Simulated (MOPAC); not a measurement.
# PM6-DH2 run of C6H6O3 (SMILES Oc1ccc(O)c(O)c1)

Aim: the adiabatic ionisation energy of C6H6O3 at PM6-DH2, from 2 runs. 

The calculation is run with MOPAC 23.2.5.

6 further runs of the same task are left out: 6 set aside as unsound or not needed.

**Measured values to compare with.**

From CRC Handbook of Chemistry and Physics, for the gas at 298.15 K: heat of formation -106.1 kcal/mol.

How close the calculation comes is told below.

**1. Starting point**

C6H6O3: 15 atoms, total charge 0, spin state singlet. As SMILES, `Oc1ccc(O)c(O)c1`. All atoms were displaced at random from a relaxed shape. The run starts from this shape.

Bond lengths: O1–C2 1.348 Å, C2–C3 1.375 Å, C3–C4 1.369 Å, C4–C5 1.390 Å, C5–O6 1.389 Å, C5–C7 1.390 Å, C7–O8 1.349 Å, C2–C9 1.429 Å, C7–C9 1.370 Å, O1–H10 0.938 Å, C3–H11 1.102 Å, C4–H12 1.074 Å, O6–H13 0.973 Å, O8–H14 0.972 Å, C9–H15 1.085 Å. Some angles: O1–C2–C3 124.1°, O1–C2–C9 117.9°, C3–C2–C9 118.0°, C2–C3–C4 122.0°, C3–C4–C5 119.5°, C4–C5–O6 123.1°, C4–C5–C7 120.3°, O6–C5–C7 116.6°, C5–C7–O8 121.1°, C5–C7–C9 119.8°.

**2. A geometry optimisation at PM6-DH2**

The input, calc.mop:

```
pm6-dh2 ef gnorm=0.01 cycles=300 bonds gradients disp threads=1 aux(precision=6)


O      1.852776     1.418151     1.748074
C      1.040775     0.776987     0.884082
C      1.402826     0.417862    -0.392453
C      0.544339    -0.240682    -1.231819
C     -0.723591    -0.587949    -0.780767
O     -1.648265    -1.265679    -1.564811
C     -1.124241    -0.255632     0.508432
O     -2.347286    -0.592063     0.967043
C     -0.258364     0.398384     1.344042
H      2.679528     1.594810     1.341978
H      2.402009     0.684896    -0.773817
H      0.828179    -0.513668    -2.230543
H     -1.253090    -1.427726    -2.438898
H     -2.823355    -1.050652     0.254728
H     -0.546035     0.677287     2.352240
```

Started as:

```console
$ mopac calc.mop
```

calc.out:

```text
MOPAC v23.2.5
PM6-DH2 CALCULATION RESULTS

 *  PM6-DH2    - CORRECT DISPERSION AND HYDROGEN BOND TERMS USING PM6-DH2
 *  EF         - USE EF ROUTINE FOR MINIMUM SEARCH
 *  THREADS=1  - MULTI-THREADING NOT USED
 *  CYCLES=    - DO A MAXIMUM OF 300 STEPS
 *  GNORM      - EXIT WHEN GRADIENT NORM DROPS BELOW 0.010
 *  AUX        - OUTPUT AUXILIARY INFORMATION
 *  GRADIENTS  - ALL GRADIENTS TO BE PRINTED
 *  DISP       - PRINT DISPERSION AND HYDROGEN BOND ENERGIES
 *  BONDS      - FINAL BOND-ORDER MATRIX TO BE PRINTED
pm6-dh2 ef gnorm=0.01 cycles=300 bonds gradients disp threads=1 aux(precision=6)

   ATOM   CHEMICAL          X               Y               Z
  NUMBER   SYMBOL      (ANGSTROMS)     (ANGSTROMS)     (ANGSTROMS)

     1       O          1.85277600  *   1.41815100  *   1.74807400  *
     2       C          1.04077500  *   0.77698700  *   0.88408200  *
     3       C          1.40282600  *   0.41786200  *  -0.39245300  *
     4       C          0.54433900  *  -0.24068200  *  -1.23181900  *
     5       C         -0.72359100  *  -0.58794900  *  -0.78076700  *
     6       O         -1.64826500  *  -1.26567900  *  -1.56481100  *
     7       C         -1.12424100  *  -0.25563200  *   0.50843200  *
     8       O         -2.34728600  *  -0.59206300  *   0.96704300  *
     9       C         -0.25836400  *   0.39838400  *   1.34404200  *
    10       H          2.67952800  *   1.59481000  *   1.34197800  *
    11       H          2.40200900  *   0.68489600  *  -0.77381700  *
    12       H          0.82817900  *  -0.51366800  *  -2.23054300  *
    13       H         -1.25309000  *  -1.42772600  *  -2.43889800  *
    14       H         -2.82335500  *  -1.05065200  *   0.25472800  *
    15       H         -0.54603500  *   0.67728700  *   2.35224000  *

          CARTESIAN COORDINATES

    NO.       ATOM           X           Y           Z

     1         O          1.8528      1.4182      1.7481
     2         C          1.0408      0.7770      0.8841
     3         C          1.4028      0.4179     -0.3925
     4         C          0.5443     -0.2407     -1.2318
     5         C         -0.7236     -0.5879     -0.7808
     6         O         -1.6483     -1.2657     -1.5648
     7         C         -1.1242     -0.2556      0.5084
     8         O         -2.3473     -0.5921      0.9670
     9         C         -0.2584      0.3984      1.3440
    10         H          2.6795      1.5948      1.3420
    11         H          2.4020      0.6849     -0.7738
    12         H          0.8282     -0.5137     -2.2305
    13         H         -1.2531     -1.4277     -2.4389
    14         H         -2.8234     -1.0507      0.2547
    15         H         -0.5460      0.6773      2.3522

           Empirical Formula: C6 H6 O3  =    15 atoms

      MOLECULAR POINT GROUP   :   Cs

      RHF CALCULATION, NO. OF DOUBLY OCCUPIED LEVELS = 24

          Geometry optimization using EF

          DIAGONAL MATRIX USED AS START HESSIAN

 CYCLE:     1 TIME:   0.016 TIME LEFT:  2.00D  GRAD.:   123.555 HEAT: -102.1548
 CYCLE:     2 TIME:   0.008 TIME LEFT:  2.00D  GRAD.:   103.199 HEAT: -104.8632
 CYCLE:     3 TIME:   0.008 TIME LEFT:  2.00D  GRAD.:   106.717 HEAT: -105.2126
 CYCLE:     4 TIME:   0.008 TIME LEFT:  2.00D  GRAD.:    52.228 HEAT: -107.2109
 CYCLE:     5 TIME:   0.008 TIME LEFT:  2.00D  GRAD.:    28.503 HEAT: -107.7442
 CYCLE:     6 TIME:   0.008 TIME LEFT:  2.00D  GRAD.:    35.386 HEAT: -107.7518
 CYCLE:     7 TIME:   0.008 TIME LEFT:  2.00D  GRAD.:    15.073 HEAT: -108.0284
 CYCLE:     8 TIME:   0.008 TIME LEFT:  2.00D  GRAD.:     9.898 HEAT: -108.1131
 CYCLE:     9 TIME:   0.008 TIME LEFT:  2.00D  GRAD.:    11.632 HEAT: -108.1842
 CYCLE:    10 TIME:   0.000 TIME LEFT:  2.00D  GRAD.:    17.104 HEAT: -108.2229
 CYCLE:    11 TIME:   0.008 TIME LEFT:  2.00D  GRAD.:    11.707 HEAT: -108.2975
 CYCLE:    12 TIME:   0.008 TIME LEFT:  2.00D  GRAD.:    11.769 HEAT: -108.3075
 CYCLE:    13 TIME:   0.008 TIME LEFT:  2.00D  GRAD.:     8.564 HEAT: -108.3489
 CYCLE:    14 TIME:   0.008 TIME LEFT:  2.00D  GRAD.:     6.143 HEAT: -108.3663
 CYCLE:    15 TIME:   0.008 TIME LEFT:  2.00D  GRAD.:     4.450 HEAT: -108.3832
 CYCLE:    16 TIME:   0.000 TIME LEFT:  2.00D  GRAD.:     5.480 HEAT: -108.4007
 CYCLE:    17 TIME:   0.008 TIME LEFT:  2.00D  GRAD.:     5.457 HEAT: -108.4217
 CYCLE:    18 TIME:   0.008 TIME LEFT:  2.00D  GRAD.:     3.392 HEAT: -108.4397
 CYCLE:    19 TIME:   0.000 TIME LEFT:  2.00D  GRAD.:     4.249 HEAT: -108.4486
 CYCLE:    20 TIME:   0.008 TIME LEFT:  2.00D  GRAD.:     3.136 HEAT: -108.4583
 CYCLE:    21 TIME:   0.008 TIME LEFT:  2.00D  GRAD.:     3.289 HEAT: -108.4646
 CYCLE:    22 TIME:   0.000 TIME LEFT:  2.00D  GRAD.:     1.795 HEAT: -108.4720
 CYCLE:    23 TIME:   0.008 TIME LEFT:  2.00D  GRAD.:     1.491 HEAT: -108.4787
 CYCLE:    24 TIME:   0.000 TIME LEFT:  2.00D  GRAD.:     1.619 HEAT: -108.4874
 CYCLE:    25 TIME:   0.008 TIME LEFT:  2.00D  GRAD.:     1.652 HEAT: -108.4908
 CYCLE:    26 TIME:   0.008 TIME LEFT:  2.00D  GRAD.:     1.316 HEAT: -108.4955
 CYCLE:    27 TIME:   0.000 TIME LEFT:  2.00D  GRAD.:     1.652 HEAT: -108.5019
 CYCLE:    28 TIME:   0.008 TIME LEFT:  2.00D  GRAD.:     1.847 HEAT: -108.5075
 CYCLE:    29 TIME:   0.008 TIME LEFT:  2.00D  GRAD.:     1.564 HEAT: -108.5132
 CYCLE:    30 TIME:   0.008 TIME LEFT:  2.00D  GRAD.:     1.090 HEAT: -108.5171
 CYCLE:    31 TIME:   0.000 TIME LEFT:  2.00D  GRAD.:     0.837 HEAT: -108.5200
 CYCLE:    32 TIME:   0.008 TIME LEFT:  2.00D  GRAD.:     0.715 HEAT: -108.5213
 CYCLE:    33 TIME:   0.008 TIME LEFT:  2.00D  GRAD.:     0.685 HEAT: -108.5226
 CYCLE:    34 TIME:   0.000 TIME LEFT:  2.00D  GRAD.:     0.900 HEAT: -108.5243
 CYCLE:    35 TIME:   0.008 TIME LEFT:  2.00D  GRAD.:     0.849 HEAT: -108.5262
 CYCLE:    36 TIME:   0.008 TIME LEFT:  2.00D  GRAD.:     1.025 HEAT: -108.5285
 CYCLE:    37 TIME:   0.008 TIME LEFT:  2.00D  GRAD.:     0.742 HEAT: -108.5304
 CYCLE:    38 TIME:   0.008 TIME LEFT:  2.00D  GRAD.:     0.482 HEAT: -108.5316
 CYCLE:    39 TIME:   0.000 TIME LEFT:  2.00D  GRAD.:     0.265 HEAT: -108.5323
 CYCLE:    40 TIME:   0.008 TIME LEFT:  2.00D  GRAD.:     0.147 HEAT: -108.5325
 CYCLE:    41 TIME:   0.008 TIME LEFT:  2.00D  GRAD.:     0.108 HEAT: -108.5326
 CYCLE:    42 TIME:   0.000 TIME LEFT:  2.00D  GRAD.:     0.102 HEAT: -108.5326
 CYCLE:    43 TIME:   0.008 TIME LEFT:  2.00D  GRAD.:     0.096 HEAT: -108.5326
 CYCLE:    44 TIME:   0.000 TIME LEFT:  2.00D  GRAD.:     0.084 HEAT: -108.5326
 CYCLE:    45 TIME:   0.008 TIME LEFT:  2.00D  GRAD.:     0.071 HEAT: -108.5326
 CYCLE:    46 TIME:   0.008 TIME LEFT:  2.00D  GRAD.:     0.074 HEAT: -108.5326
 CYCLE:    47 TIME:   0.000 TIME LEFT:  2.00D  GRAD.:     0.057 HEAT: -108.5326
 CYCLE:    48 TIME:   0.008 TIME LEFT:  2.00D  GRAD.:     0.038 HEAT: -108.5326
 CYCLE:    49 TIME:   0.008 TIME LEFT:  2.00D  GRAD.:     0.033 HEAT: -108.5326
 CYCLE:    50 TIME:   0.000 TIME LEFT:  2.00D  GRAD.:     0.033 HEAT: -108.5326
 CYCLE:    51 TIME:   0.008 TIME LEFT:  2.00D  GRAD.:     0.032 HEAT: -108.5326
 CYCLE:    52 TIME:   0.008 TIME LEFT:  2.00D  GRAD.:     0.026 HEAT: -108.5326
 CYCLE:    53 TIME:   0.000 TIME LEFT:  2.00D  GRAD.:     0.033 HEAT: -108.5326
 CYCLE:    54 TIME:   0.008 TIME LEFT:  2.00D  GRAD.:     0.028 HEAT: -108.5326
 CYCLE:    55 TIME:   0.008 TIME LEFT:  2.00D  GRAD.:     0.020 HEAT: -108.5326
 CYCLE:    56 TIME:   0.000 TIME LEFT:  2.00D  GRAD.:     0.019 HEAT: -108.5326
 CYCLE:    57 TIME:   0.008 TIME LEFT:  2.00D  GRAD.:     0.017 HEAT: -108.5326
 CYCLE:    58 TIME:   0.000 TIME LEFT:  2.00D  GRAD.:     0.015 HEAT: -108.5326
 CYCLE:    59 TIME:   0.008 TIME LEFT:  2.00D  GRAD.:     0.015 HEAT: -108.5326

 HEAT OF FORMATION IS ESSENTIALLY STATIONARY

 -------------------------------------------------------------------------------
 pm6-dh2 ef gnorm=0.01 cycles=300 bonds gradients disp threads=1 aux(precision=6)

     GEOMETRY OPTIMISED USING EIGENVECTOR FOLLOWING (EF).
     SCF FIELD WAS ACHIEVED

                              PM6-DH2 CALCULATION

          FINAL HEAT OF FORMATION =       -108.53260 KCAL/MOL =    -454.10038 KJ/MOL

          TOTAL ENERGY            =     -38983.04981 KCAL/MOL = ELECTRONIC ENERGY + CORE-CORE REPULSION
          ENERGY OF ATOMS         =      38876.39718 KCAL/MOL
                              SUM =       -106.65262 KCAL/MOL
          DISPERSION ENERGY       =         -1.43481 KCAL/MOL
          H-BOND ENERGY           =         -0.44516 KCAL/MOL
                              SUM =       -108.53260 KCAL/MOL = FINAL HEAT OF FORMATION

          TOTAL ENERGY            =      -1690.46504 EV
          ELECTRONIC ENERGY       =      -7084.16486 EV
          CORE-CORE REPULSION     =       5393.69983 EV
          COSMO AREA              =        148.90 SQUARE ANGSTROMS
          COSMO VOLUME            =        141.57 CUBIC ANGSTROMS

          GRADIENT NORM           =          0.01531          =       0.00395 PER ATOM
          IONIZATION POTENTIAL    =          8.751227 EV
          HOMO LUMO ENERGIES (EV) =         -8.751 -0.176
          NO. OF FILLED LEVELS    =         24
          MOLECULAR WEIGHT        =        126.1116         POINT GROUP:  C1

          MOLECULAR DIMENSIONS (Angstroms)

            Atom       Atom       Distance
            H    13    H    10     6.39152
            H    12    O     8     4.58407
            H    13    O     6     0.26307

          SCF CALCULATIONS        =         68

          WALL-CLOCK TIME         =      0.359 SECONDS
          COMPUTATION TIME        =      0.294 SECONDS

       FINAL  POINT  AND  DERIVATIVES

   PARAMETER     ATOM    TYPE            VALUE        GRADIENT
      1          1  O    CARTESIAN X     1.820842      0.002986  KCAL/ANGSTROM
      2          1  O    CARTESIAN Y     1.423687      0.001906  KCAL/ANGSTROM
      3          1  O    CARTESIAN Z     1.766559     -0.004838  KCAL/ANGSTROM
      4          2  C    CARTESIAN X     1.020904     -0.000422  KCAL/ANGSTROM
      5          2  C    CARTESIAN Y     0.752229      0.001127  KCAL/ANGSTROM
      6          2  C    CARTESIAN Z     0.876184     -0.000463  KCAL/ANGSTROM
      7          3  C    CARTESIAN X     1.445949     -0.002405  KCAL/ANGSTROM
      8          3  C    CARTESIAN Y     0.429480      0.000999  KCAL/ANGSTROM
      9          3  C    CARTESIAN Z    -0.418667     -0.003998  KCAL/ANGSTROM
     10          4  C    CARTESIAN X     0.569296     -0.002705  KCAL/ANGSTROM
     11          4  C    CARTESIAN Y    -0.260789      0.000417  KCAL/ANGSTROM
     12          4  C    CARTESIAN Z    -1.268317     -0.002020  KCAL/ANGSTROM
     13          5  C    CARTESIAN X    -0.695773     -0.001376  KCAL/ANGSTROM
     14          5  C    CARTESIAN Y    -0.598210     -0.001037  KCAL/ANGSTROM
     15          5  C    CARTESIAN Z    -0.805692      0.001135  KCAL/ANGSTROM
     16          6  O    CARTESIAN X    -1.647477     -0.003934  KCAL/ANGSTROM
     17          6  O    CARTESIAN Y    -1.304439     -0.003652  KCAL/ANGSTROM
     18          6  O    CARTESIAN Z    -1.525180      0.004968  KCAL/ANGSTROM
     19          7  C    CARTESIAN X    -1.114605      0.000461  KCAL/ANGSTROM
     20          7  C    CARTESIAN Y    -0.258408     -0.002218  KCAL/ANGSTROM
     21          7  C    CARTESIAN Z     0.514517      0.000963  KCAL/ANGSTROM
     22          8  O    CARTESIAN X    -2.357813      0.000565  KCAL/ANGSTROM
     23          8  O    CARTESIAN Y    -0.586747     -0.003001  KCAL/ANGSTROM
     24          8  O    CARTESIAN Z     0.969275      0.005249  KCAL/ANGSTROM
     25          9  C    CARTESIAN X    -0.255003      0.002345  KCAL/ANGSTROM
     26          9  C    CARTESIAN Y     0.420851     -0.001824  KCAL/ANGSTROM
     27          9  C    CARTESIAN Z     1.370631      0.001691  KCAL/ANGSTROM
     28         10  H    CARTESIAN X     2.708538      0.001409  KCAL/ANGSTROM
     29         10  H    CARTESIAN Y     1.634757      0.001806  KCAL/ANGSTROM
     30         10  H    CARTESIAN Z     1.384262     -0.002935  KCAL/ANGSTROM
     31         11  H    CARTESIAN X     2.435737     -0.001491  KCAL/ANGSTROM
     32         11  H    CARTESIAN Y     0.701624      0.001828  KCAL/ANGSTROM
     33         11  H    CARTESIAN Z    -0.767812     -0.000883  KCAL/ANGSTROM
     34         12  H    CARTESIAN X     0.884186      0.002577  KCAL/ANGSTROM
     35         12  H    CARTESIAN Y    -0.526041      0.003355  KCAL/ANGSTROM
     36         12  H    CARTESIAN Z    -2.275588     -0.000568  KCAL/ANGSTROM
     37         13  H    CARTESIAN X    -1.455982     -0.000181  KCAL/ANGSTROM
     38         13  H    CARTESIAN Y    -1.278353      0.001806  KCAL/ANGSTROM
     39         13  H    CARTESIAN Z    -2.491577     -0.000203  KCAL/ANGSTROM
     40         14  H    CARTESIAN X    -2.874111      0.000420  KCAL/ANGSTROM
     41         14  H    CARTESIAN Y    -1.062627     -0.001644  KCAL/ANGSTROM
     42         14  H    CARTESIAN Z     0.250072      0.001505  KCAL/ANGSTROM
     43         15  H    CARTESIAN X    -0.552419      0.001758  KCAL/ANGSTROM
     44         15  H    CARTESIAN Y     0.689000      0.000181  KCAL/ANGSTROM
     45         15  H    CARTESIAN Z     2.382894      0.000412  KCAL/ANGSTROM

   ATOM   CHEMICAL          X               Y               Z
  NUMBER   SYMBOL      (ANGSTROMS)     (ANGSTROMS)     (ANGSTROMS)

     1       O          1.82084211  *   1.42368675  *   1.76655854  *
     2       C          1.02090437  *   0.75222887  *   0.87618449  *
     3       C          1.44594905  *   0.42948010  *  -0.41866733  *
     4       C          0.56929557  *  -0.26078916  *  -1.26831678  *
     5       C         -0.69577252  *  -0.59821021  *  -0.80569218  *
     6       O         -1.64747703  *  -1.30443891  *  -1.52518004  *
     7       C         -1.11460503  *  -0.25840804  *   0.51451681  *
     8       O         -2.35781263  *  -0.58674692  *   0.96927492  *
     9       C         -0.25500283  *   0.42085074  *   1.37063145  *
    10       H          2.70853813  *   1.63475657  *   1.38426201  *
    11       H          2.43573727  *   0.70162410  *  -0.76781216  *
    12       H          0.88418572  *  -0.52604122  *  -2.27558824  *
    13       H         -1.45598231  *  -1.27835281  *  -2.49157706  *
    14       H         -2.87411120  *  -1.06262706  *   0.25007216  *
    15       H         -0.55241913  *   0.68899989  *   2.38289365  *

                             CARTESIAN COORDINATES

   1    O        1.820842109     1.423686750     1.766558539
   2    C        1.020904371     0.752228872     0.876184492
   3    C        1.445949054     0.429480098    -0.418667327
   4    C        0.569295567    -0.260789160    -1.268316783
   5    C       -0.695772522    -0.598210211    -0.805692184
   6    O       -1.647477035    -1.304438907    -1.525180042
   7    C       -1.114605030    -0.258408041     0.514516811
   8    O       -2.357812626    -0.586746915     0.969274918
   9    C       -0.255002834     0.420850740     1.370631449
  10    H        2.708538127     1.634756566     1.384262006
  11    H        2.435737270     0.701624095    -0.767812164
  12    H        0.884185716    -0.526041220    -2.275588237
  13    H       -1.455982313    -1.278352811    -2.491577064
  14    H       -2.874111197    -1.062627056     0.250072163
  15    H       -0.552419126     0.688999889     2.382893652

           Empirical Formula: C6 H6 O3  =    15 atoms

      MOLECULAR POINT GROUP   :   C1

                  EIGENVALUES
 -31.42117 -31.18731 -30.61676 -30.00605 -26.44372 -25.48357 -22.62751 -22.36080
 -19.51540 -18.82880 -18.09988 -16.30897 -15.72067 -15.51948 -15.07692 -14.76038
 -14.11262 -13.69564 -13.49872 -13.17354 -12.38622 -11.49713  -9.75098  -8.75123
  -0.17563   0.05997   1.71294   1.94576   2.12511   2.57927   3.30680   3.86536
   3.95410   4.21051   4.38208   4.82433   5.06496   5.25648   5.29117   5.40548
   5.76849   6.19849

              NET ATOMIC CHARGES AND DIPOLE CONTRIBUTIONS

  ATOM NO.   TYPE          CHARGE      No. of ELECS.   s-Pop       p-Pop
    1          O          -0.462830        6.4628     1.80664     4.65619
    2          C           0.371848        3.6282     1.07535     2.55280
    3          C          -0.385245        4.3852     1.10085     3.28440
    4          C          -0.094292        4.0943     1.09918     2.99511
    5          C           0.011239        3.9888     1.08002     2.90874
    6          O          -0.490727        6.4907     1.80664     4.68409
    7          C           0.329477        3.6705     1.07476     2.59576
    8          O          -0.437837        6.4378     1.81280     4.62503
    9          C          -0.377984        4.3780     1.10051     3.27747
   10          H           0.323716        0.6763     0.67628
   11          H           0.172711        0.8273     0.82729
   12          H           0.153810        0.8462     0.84619
   13          H           0.330303        0.6697     0.66970
   14          H           0.343962        0.6560     0.65604
   15          H           0.211848        0.7882     0.78815
 DIPOLE           X         Y         Z       TOTAL
 POINT-CHG.     1.610     0.258    -2.455     2.947
 HYBRID        -0.061    -0.228    -0.705     0.744
 SUM            1.549     0.030    -3.160     3.520

          ATOMIC ORBITAL ELECTRON POPULATIONS

     Atom    s        px        py        pz
    1  O   1.80664   1.38992   1.74748   1.51879
    2  C   1.07535   0.86216   0.84207   0.84857
    3  C   1.10085   1.10399   1.16047   1.01994
    4  C   1.09918   0.95586   0.98521   1.05404
    5  C   1.08002   0.91496   1.04937   0.94442
    6  O   1.80664   1.57367   1.75888   1.35153
    7  C   1.07476   0.80012   0.89385   0.90180
    8  O   1.81280   1.34464   1.75746   1.52293
    9  C   1.10051   1.00428   1.15135   1.12184
   10  H   0.67628
   11  H   0.82729
   12  H   0.84619
   13  H   0.66970
   14  H   0.65604
   15  H   0.78815

          BONDING CONTRIBUTION OF EACH M.O.

  1.3401  1.3673  1.2195  1.6353  1.8385  1.5972  1.8371  1.7880  1.8830  1.8293
  1.6061  1.7024  1.5031  1.3443  1.4785  1.4350  0.8143  1.4912  0.9104  1.0334
  1.7303  1.0080  1.4687  1.3671 -2.1649 -2.1299 -1.8854 -1.9233 -2.1346 -1.9249
 -1.9293 -1.8819 -2.0031 -1.9582 -1.9070 -1.8771 -1.9162 -1.8891 -1.8766 -1.9507
 -1.9484 -1.9280

            (VALENCIES)   BOND ORDERS

     1  O     (2.057)     2  C 1.052    10  H 0.876     3  C 0.057     9  C 0.035     5  C 0.014

     2  C     (3.896)     3  C 1.394     9  C 1.327     1  O 1.052     5  C 0.085     6  O 0.010

     3  C     (3.928)     2  C 1.394     4  C 1.373    11  H 0.955     7  C 0.089     1  O 0.057     5  C 0.020
                          8  O 0.017

     4  C     (3.972)     5  C 1.470     3  C 1.373    12  H 0.959     9  C 0.088     6  O 0.052

     5  C     (3.908)     4  C 1.470     7  C 1.250     6  O 0.997     2  C 0.085     8  O 0.048     3  C 0.020
                          1  O 0.014

     6  O     (1.984)     5  C 0.997    13  H 0.873     4  C 0.052     7  C 0.023     2  C 0.010

     7  C     (3.913)     9  C 1.428     5  C 1.250     8  O 1.082     3  C 0.089     6  O 0.023    13  H 0.011

     8  O     (2.085)     7  C 1.082    14  H 0.861     9  C 0.051     5  C 0.048     3  C 0.017

     9  C     (3.917)     7  C 1.428     2  C 1.327    15  H 0.939     4  C 0.088     8  O 0.051     1  O 0.035
                         10  H 0.012    14  H 0.011

    10  H     (0.895)     1  O 0.876     9  C 0.012

    11  H     (0.970)     3  C 0.955

    12  H     (0.976)     4  C 0.959

    13  H     (0.891)     6  O 0.873     7  C 0.011

    14  H     (0.882)     8  O 0.861     9  C 0.011

    15  H     (0.955)     9  C 0.939

 *                    *
 * JOB ENDED NORMALLY *
 *                    *

 TOTAL JOB TIME:             0.37 SECONDS

 == MOPAC DONE ==
```

Wall time 0.38 s (1 thread of Arm Neoverse N1, shared host).

The path in brief:

```tsv
step	energy from the first frame kept (eV)	largest force (eV/Å)
0	0.0000	2.5845
3	-0.2193	1.0991
6	-0.2547	0.3034
9	-0.2631	0.5379
12	-0.2686	0.2180
15	-0.2709	0.1288
18	-0.2729	0.1132
21	-0.2739	0.0316
24	-0.2748	0.0376
27	-0.2755	0.0385
30	-0.2760	0.0161
33	-0.2762	0.0200
36	-0.2765	0.0167
39	-0.2766	0.0025
42	-0.2766	0.0017
45	-0.2766	0.0015
48	-0.2766	0.0007
51	-0.2766	0.0005
54	-0.2766	0.0004
57	-0.2766	0.0003
58	-0.2766	0.0003
```

After the run. Bond lengths: O1–C2 1.372 Å, C2–C3 1.401 Å, C3–C4 1.402 Å, C4–C5 1.389 Å, C5–O6 1.386 Å, C5–C7 1.426 Å, C7–O8 1.364 Å, C2–C9 1.408 Å, C7–C9 1.390 Å, O1–H10 0.989 Å, C3–H11 1.084 Å, C4–H12 1.088 Å, O6–H13 0.986 Å, O8–H14 1.005 Å, C9–H15 1.089 Å. Some angles: O1–C2–C3 122.4°, O1–C2–C9 114.6°, C3–C2–C9 123.1°, C2–C3–C4 118.9°, C3–C4–C5 119.2°, C4–C5–O6 125.2°, C4–C5–C7 121.2°, O6–C5–C7 113.6°, C5–C7–O8 121.3°, C5–C7–C9 120.3°.

(Continued in part 2 of 2.)
